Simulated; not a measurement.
# H on NbAs2 (001), part 2 of 4

Aim: for NbAs2, prepare the clean (001) slab, then find where and how strongly H adsorbs.

DFT PBE, scalar-relativistic, plane waves, PAW.

**4. Start: H, top (As)**

input.yaml

```yaml
crystal:
  lattice:
    - [3.4107075962, 0.0, 0.0]
    - [-1.7053537981, 4.7174039824, 0.0]
    - [0.0, 0.0, 32.318161977]
  atoms:
    - { symbol: As, position: [0.2979790106, 0.5592913545, 0.2630100068] }
    - { symbol: Nb, position: [0.7091408104, 0.3816149541, 0.3214768247] }
    - { symbol: As, position: [0.9939312298, 0.9511957929, 0.3403610544] }
    - { symbol: As, position: [0.2710947361, 0.5055228055, 0.3856590144] }
    - { symbol: Nb, position: [0.5558851555, 0.0751036443, 0.4045432442] }
    - { symbol: As, position: [0.9670469553, 0.8974272439, 0.4630100621] }
    - { symbol: As, position: [0.7066821167, 0.3769517557, 0.4754805979] }
    - { symbol: Nb, position: [0.1169666592, 0.1966807906, 0.5336564067] }
    - { symbol: As, position: [0.4023897228, 0.7675067945, 0.5527116892] }
    - { symbol: As, position: [0.6729735713, 0.309758301, 0.6000935267] }
    - { symbol: Nb, position: [0.9564763527, 0.8766818146, 0.616860377] }
    - { symbol: As, position: [0.2901369708, 0.5447364444, 0.66004792] }
    - { symbol: H, position: [0.2901369708, 0.5447364444, 0.7064614506] }
basis:
  ecutwfc: 420
kpoints:
  mp_grid: { grid: [9, 6, 1] }
hamiltonian:
  xc: pbe
scf:
  occupations: { method: gaussian, width: 0.1 }
output:
  forces: true
  eigenvalues: true
relax:
  adjacent_minimum: "off"
  f_tol: 0.03
  max_steps: 70
  constraints: [{ sites: [0, 1, 2, 3, 4, 5] }]
efield:
  axis: 3
  dipole_correction: true
  ramp_width: 0.04
```

On the command line:

```console
> dft run input.yaml --threads 4 --pin off --max-ram 10240MiB --backend cpu --events-out ev --progress --plain --runs-dir out
```

Output:

```text
Warning: RAYON_NUM_THREADS=4 ignored (pool sized by the plan → 4); use --threads N
Engine: dft, aarch64-unknown-linux-gnu
Pseudopotentials: kind: paw
Pseudopotential: As, paw, valence charge 15, recommended cutoff 420 eV (normal), As.paw
Pseudopotential: Nb, paw, valence charge 13, recommended cutoff 420 eV (normal), Nb.paw
Pseudopotential: H, paw, valence charge 1, recommended cutoff 420 eV (normal), H.paw
Functional definition: PBE
  parameter kappa = 0.804
  parameter beta = 0.06672455060314922
  exchange = pbe_x(kappa = kappa, mu = beta*pi^2/3)
  correlation = pbe_c(beta = beta)
Crystal: 13 atoms, lattice volume = 519.989 Å³
Basis set: ecut = 420 eV, 10251 PW (Γ), exchange–correlation on 48×72×450 points (8 copies of the dense FFT grid, shifted against one another)
Bands: 104, of which v1, the nominal top of the filled ones, is band 87 counted from 1 (86 counted from 0)
Symmetry: 1 space group operations
Space group: P1 (ITA 1), of the structure as read, at distance tolerance 8.0e-5 Å
k-points: 28 of 54 (time reversal used)
Non-local potential: As, projectors of the file, l = 0: 2, l = 1: 2, l = 2: 3, l = 3: 1
Non-local potential: Nb, projectors of the file, l = 0: 3, l = 1: 2, l = 2: 2, l = 3: 1
Non-local potential: H, projectors of the file, l = 0: 2, l = 1: 1
PAW form: soft (Blöchl's): semilocal exchange-correlation on the pseudo side does not see the compensation charge
PAW one-centre angular grid: As, 590 points (default); XC on 64 Gauss nodes
PAW one-centre angular grid: Nb, 590 points (default); XC on 64 Gauss nodes
PAW one-centre angular grid: H, 110 points (default); XC on 64 Gauss nodes
Initial density: superposition of atomic densities (neutral atoms: chi_scale 0, normalization atom), corrected by the library's trained network
Initial wavefunctions: pseudopotential atomic-orbital guess
Functional: x = pbe(κ = 0.804, μ = 0.2195149727645171), c = pbe(β = 0.06672455060314922)
SCF iter   1: F=—  HF=-57077.225225 eV  |F-HF|=—  |Δ(HF+E_count)|=         —  Δρ=4.86e-3  dr2=6.61e-1  ethr=1.77e-3  p=0.091 e·Å  D=3.16e-2 V/Å  ΔV_dip=-1.02 eV  dr2_dipole=1.07e-3  V_vac-E_F(+/−)=4.68/5.70 eV  ⟨swp⟩=7.4  Hψ=11027  notcnv=0  defer=1
efield: sawtooth ramp at fractional position 0.9647 (placed from the atoms, in the widest stretch of the axis that holds none; the zero of the levels goes with the place), width 0.0400; the density the first Hamiltonian is built on has a dipole p = 0.091 e·Å; the dipole correction subtracts the counter field D = 3.16e-2 V/Å, which shifts the + side's vacuum level by -1.02 eV against the − side's; the planar-averaged density in the ramp window peaks in size at 2.7e-6 e/Å³
preconditioner: auto → LDOS  [metal: Δε(μ)=0.013 eV  Ē_g=7.133 eV  σ=0.100 eV  W_gap=0.08  n_scr=104 (ndim 8)  ℏωp=12.7 eV  f_vac=0.522  D(μ)=5.81/eV (n_scr^D=24)  β→1.0]
SCF iter   2: F=—  HF=-57077.275238 eV  |F-HF|=—  |Δ(HF+E_count)|=   5.00e-2  Δρ=6.20e-3  dr2=1.17e0  ethr=3.82e-4  p=0.136 e·Å  D=4.73e-2 V/Å  ΔV_dip=-1.53 eV  dr2_dipole=1.87e-1  V_vac-E_F(+/−)=4.08/5.61 eV  ⟨swp⟩=2.0  Hψ=4209  notcnv=0  defer=280
SCF iter   3: F=—  HF=-57077.195702 eV  |F-HF|=—  |Δ(HF+E_count)|=   7.95e-2  Δρ=1.02e-3  dr2=3.59e-2  ethr=3.82e-4  p=0.124 e·Å  D=4.32e-2 V/Å  ΔV_dip=-1.40 eV  dr2_dipole=1.45e-2  V_vac-E_F(+/−)=4.22/5.62 eV  ⟨swp⟩=2.0  Hψ=3469  notcnv=0  defer=280
SCF iter   4: F=—  HF=-57077.194870 eV  |F-HF|=—  |Δ(HF+E_count)|=   8.32e-4  Δρ=8.59e-4  dr2=2.14e-2  ethr=2.08e-5  p=0.121 e·Å  D=4.20e-2 V/Å  ΔV_dip=-1.36 eV  dr2_dipole=3.91e-3  V_vac-E_F(+/−)=4.23/5.59 eV  ⟨swp⟩=2.1  Hψ=3550  notcnv=0  defer=259
SCF iter   5: F=—  HF=-57077.193386 eV  |F-HF|=—  |Δ(HF+E_count)|=   1.48e-3  Δρ=3.16e-4  dr2=3.12e-3  ethr=1.24e-5  p=0.123 e·Å  D=4.27e-2 V/Å  ΔV_dip=-1.38 eV  dr2_dipole=1.79e-3  V_vac-E_F(+/−)=4.19/5.57 eV  ⟨swp⟩=2.0  Hψ=3223  notcnv=0  defer=182
SCF iter   6: F=—  HF=-57077.193213 eV  |F-HF|=—  |Δ(HF+E_count)|=   1.73e-4  Δρ=1.56e-4  dr2=2.71e-4  ethr=1.80e-6  p=0.120 e·Å  D=4.17e-2 V/Å  ΔV_dip=-1.35 eV  dr2_dipole=3.27e-5  V_vac-E_F(+/−)=4.21/5.56 eV  ⟨swp⟩=2.1  Hψ=3354  notcnv=0  defer=182
SCF iter   7: F=—  HF=-57077.193241 eV  |F-HF|=—  |Δ(HF+E_count)|=   2.72e-5  Δρ=6.23e-5  dr2=5.82e-5  ethr=1.56e-7  p=0.119 e·Å  D=4.15e-2 V/Å  ΔV_dip=-1.34 eV  dr2_dipole=1.38e-6  V_vac-E_F(+/−)=4.22/5.56 eV  ⟨swp⟩=2.8  Hψ=3659  notcnv=0  defer=181
SCF iter   8: F=-57077.193236 eV  HF=-57077.193238 eV  |F-HF|=2.46e-6  |Δ(HF+E_count)|=   2.66e-6  Δρ=2.17e-5  dr2=6.35e-6  ethr=1.30e-8  p=0.119 e·Å  D=4.16e-2 V/Å  ΔV_dip=-1.34 eV  dr2_dipole=1.12e-7  V_vac-E_F(+/−)=4.22/5.56 eV  ⟨swp⟩=13.4  Hψ=13440  notcnv=0
SCF 1 converged in 8 iterations: F = -57077.193236 eV  dr2 = 6.35e-6
relax step   1: F+E_penalty+E_count = -57077.19323555 eV  Δ(F+E_penalty+E_count) = +0.000e0 eV  max|allowed force component| = 1.191e0 eV/Å  Δτ_max = 0.0000 Å  (8 SCF iters, dr2 threshold 2.25e-5 eV, accepted)
[... from here on, the SCF cycles and remarks between the steps are left out ...]
relax step   2: F+E_penalty+E_count = -57077.32539800 eV  Δ(F+E_penalty+E_count) = -1.322e-1 eV  max|allowed force component| = 5.379e-1 eV/Å  Δτ_max = 0.1916 Å  (7 SCF iters, dr2 threshold 8.87e-5 eV, accepted)
relax step   3: F+E_penalty+E_count = -57077.38707356 eV  Δ(F+E_penalty+E_count) = -6.168e-2 eV  max|allowed force component| = 1.738e-1 eV/Å  Δτ_max = 0.1926 Å  (7 SCF iters, dr2 threshold 1.81e-5 eV, accepted)
relax step   4: F+E_penalty+E_count = -57077.41525138 eV  Δ(F+E_penalty+E_count) = -2.818e-2 eV  max|allowed force component| = 2.848e-1 eV/Å  Δτ_max = 0.1925 Å  (7 SCF iters, dr2 threshold 3.15e-6 eV, accepted)
relax step   5: F+E_penalty+E_count = -57077.44039457 eV  Δ(F+E_penalty+E_count) = -2.514e-2 eV  max|allowed force component| = 9.024e-2 eV/Å  Δτ_max = 0.2000 Å  (7 SCF iters, dr2 threshold 8.47e-6 eV, accepted)
relax step   6: F+E_penalty+E_count = -57077.45585050 eV  Δ(F+E_penalty+E_count) = -1.546e-2 eV  max|allowed force component| = 1.141e-1 eV/Å  Δτ_max = 0.1952 Å  (9 SCF iters, accepted)
relax step   7: F+E_penalty+E_count = -57077.46731161 eV  Δ(F+E_penalty+E_count) = -1.146e-2 eV  max|allowed force component| = 1.347e-1 eV/Å  Δτ_max = 0.1978 Å  (9 SCF iters, dr2 threshold 1.31e-6 eV, accepted)
relax step   8: F+E_penalty+E_count = -57077.47518300 eV  Δ(F+E_penalty+E_count) = -7.871e-3 eV  max|allowed force component| = 1.140e-1 eV/Å  Δτ_max = 0.1950 Å  (6 SCF iters, dr2 threshold 1.81e-5 eV, accepted)
relax step   9: F+E_penalty+E_count = -57077.47913524 eV  Δ(F+E_penalty+E_count) = -3.952e-3 eV  max|allowed force component| = 1.238e-1 eV/Å  Δτ_max = 0.1991 Å  (8 SCF iters, dr2 threshold 9.32e-6 eV, accepted)
relax step  10: F+E_penalty+E_count = -57077.48187255 eV  Δ(F+E_penalty+E_count) = -2.737e-3 eV  max|allowed force component| = 1.672e-1 eV/Å  Δτ_max = 0.1817 Å  (6 SCF iters, dr2 threshold 1.10e-5 eV, accepted)
relax step  11: F+E_penalty+E_count = -57077.48442888 eV  Δ(F+E_penalty+E_count) = -2.556e-3 eV  max|allowed force component| = 1.186e-1 eV/Å  Δτ_max = 0.1205 Å  (6 SCF iters, dr2 threshold 2.80e-5 eV, accepted)
relax step  12: F+E_penalty+E_count = -57077.48583729 eV  Δ(F+E_penalty+E_count) = -1.408e-3 eV  max|allowed force component| = 4.846e-2 eV/Å  Δτ_max = 0.0782 Å  (6 SCF iters, dr2 threshold 7.08e-6 eV, accepted)
relax step  13: F+E_penalty+E_count = -57077.48630610 eV  Δ(F+E_penalty+E_count) = -4.688e-4 eV  max|allowed force component| = 2.559e-2 eV/Å  Δτ_max = 0.0760 Å  (8 SCF iters, accepted)
relax step  14: F+E_penalty+E_count = -57077.48641649 eV  Δ(F+E_penalty+E_count) = -1.104e-4 eV  max|allowed force component| = 5.497e-3 eV/Å  Δτ_max = 0.0445 Å  (7 SCF iters, accepted)
SCF converged after 7 iterations
Free energy (F): -57077.486416 eV
Harris-Foulkes:  -57077.486417 eV  (|F-HF|=1.34e-8)
Internal energy: -57077.457329 eV  (E = F + TS)
E sigma→0 (E₀):  -57077.471873 eV
Entropy (-TS):   -0.029087 eV (-2.237 meV/atom)
Fermi energy:    3.055920 eV
Dipole field:    D = 0.018312 V/Å  (p = 0.052623 e·Å, saw-weighted, corrected)
Work function:   Φ+ = 4.9731 eV   Φ− = 5.5648 eV
Levels:          The Fermi level and band energies are counted from a zero that moves with the ramp; work functions are not
--- Per-component energies (eV) ---
  E_band       = -3755.991728
  E_kinetic    = 2408.635659
  E_local      = -308032.327896  (includes V_loc(G=0)·N_el)
  E_nonlocal   = -4883.905074
  E_hartree    = 153410.495348
  E_xc         = -1343.112883
  E_vxc        = -1495.378112  (∫ρ·V_xc dr)
  E_paw        = -26976.424497  (= ΣΔE_a)
  E_vpaw       = 1424.486858  (= ΣTr[D̂ρ^β])
  E_aug_tail   = -0.001029  (compensation charges beyond the density's cutoff)
  E_efield     = 0.000482  (sawtooth field / dipole correction)
  E_vefield    = 1.507503  (∫n·V_field dr)
  E_ewald      = 128339.182562
  E_smearing   = -0.029087  (= −TS)
  E_closure    = 0.000000  (closes the sum)
  Σ components = -57077.486416   (vs F -57077.486416, Δ=0.00e0)
--- Forces (eV/Å), atoms counted from 1 ---
  atom   1  As    -0.00229514    -0.07980043     0.60534422
  atom   2  Nb     0.00191418     0.20553742    -0.56844062
  atom   3  As    -0.00222567    -0.20432274    -0.10335499
  atom   4  As     0.00082250     0.06208923    -0.07807384
  atom   5  Nb     0.00078628     0.04034520     0.16125361
  atom   6  As     0.00113784    -0.02548008    -0.01733318
  atom   7  As     0.00003522     0.00426370     0.00004556
  atom   8  Nb    -0.00019583    -0.00524646     0.00549692
  atom   9  As    -0.00011410    -0.00113886    -0.00080681
  atom  10  As     0.00009915     0.00071184    -0.00137998
  atom  11  Nb     0.00037379     0.00227080    -0.00102507
  atom  12  As    -0.00034025     0.00404415     0.00071286
  atom  13  H      0.00000159    -0.00325923    -0.00242897
  max |Σ_I F_I| component: 1.45e-5 eV/Å
--- Band table (eV; the first three rows and the last of 28) ---
  k-point 0: bands = ["-52.2155", "-52.0026", "-51.8001", "-51.7668", "-32.5310", "-32.4893", "-32.4655", "-32.4584", "-32.4299", "-32.3956", "-32.3950", "-32.3781", "-32.3767", "-32.3758", "-32.3722", "-32.3686", "-32.3599", "-32.3552", "-32.3507", "-32.3475", "-32.3470", "-32.3360", "-32.3200", "-32.3119", "-32.1043", "-32.0988", "-32.0813", "-32.0779", "-32.0749", "-32.0658", "-32.0646", "-32.0630", "-32.0536", "-32.0453", "-31.8850", "-31.8659", "-31.7974", "-31.7878", "-31.7845", "-31.7812", "-31.7494", "-31.7035", "-31.6763", "-31.6478", "-28.4699", "-28.2947", "-28.1254", "-28.1238", "-28.0215", "-28.0042", "-27.9905", "-27.9521", "-27.8854", "-27.7878", "-27.7372", "-27.7116", "-10.3851", "-9.6049", "-9.0696", "-7.8704", "-7.0184", "-6.7973", "-6.3988", "-5.4269", "-2.5387", "-1.9203", "-1.6602", "-1.5106", "-1.0474", "-0.2985", "0.3938", "0.5765", "0.9478", "1.0334", "1.1460", "1.2680", "1.3800", "1.4265", "1.4615", "1.6771", "2.1818", "2.2583", "2.4160", "2.4316", "2.5587", "3.0101", "3.1860", "3.7891", "3.9933", "4.0214", "4.6896", "5.0129", "5.2107", "5.2349", "5.3105", "5.7968", "5.8982", "6.1363", "6.5648", "6.6866", "6.8576", "6.9398", "6.9993", "7.6546"]
[... 3 lines left out ...]
--- Relaxed structure (14 steps of the walk, 14 accepted, 0 SCFs on fresh bases) ---
  F+E_penalty+E_count = -57077.48641649 eV   max|allowed force component| = 5.497e-3 eV/Å
  atoms:
    - { symbol: As, position: [0.2979790105999999, 0.5592913545, 0.26301000680000003] }
    - { symbol: Nb, position: [0.7091408104000001, 0.38161495410000007, 0.32147682470000005] }
    - { symbol: As, position: [0.9939312298, 0.9511957929, 0.34036105440000003] }
    - { symbol: As, position: [0.2710947361, 0.5055228055, 0.38565901440000006] }
    - { symbol: Nb, position: [0.5558851555, 0.0751036443, 0.40454324420000004] }
    - { symbol: As, position: [0.9670469553, 0.8974272439, 0.46301006210000006] }
    - { symbol: As, position: [0.7072324290009708, 0.3777910701919883, 0.4751886603191994] }
    - { symbol: Nb, position: [0.11801651489682824, 0.1991567382122682, 0.5337397467861407] }
    - { symbol: As, position: [0.4027267154170224, 0.7689635941868427, 0.5533641059046068] }
    - { symbol: As, position: [0.6816618620298219, 0.32664146907256525, 0.59763950001766] }
    - { symbol: Nb, position: [0.9678031289648349, 0.8992996262555273, 0.6166733291782093] }
    - { symbol: As, position: [0.34150159960734483, 0.646402312255017, 0.6700665747750402] }
    - { symbol: H, position: [0.4817587094003457, 0.9284052401054183, 0.6955539440606245] }
```

Wall time 12 min (4 threads of Arm Neoverse V2, shared host); peak memory 2.1 GiB.

The steps of the relaxation:

```
step  E - E(step 1) (eV/cell)  largest force component (eV/Å)
   1                   0.0000                          1.1913
   2                  -0.1322                          0.5379
   3                  -0.1938                          0.1738
   4                  -0.2220                          0.2848
   5                  -0.2472                          0.0902
   6                  -0.2626                          0.1141
   7                  -0.2741                          0.1347
   8                  -0.2819                          0.1140
   9                  -0.2859                          0.1238
  10                  -0.2886                          0.1672
  11                  -0.2912                          0.1186
  12                  -0.2926                          0.0485
  13                  -0.2931                          0.0256
  14                  -0.2932                          0.0055
```

Step 1 is the start.

Read from this run: work function 4.97 eV (top face), 5.56 eV (bottom face); dipole along +c 0.053 e·Å per cell.

[end of part 2 of 4]
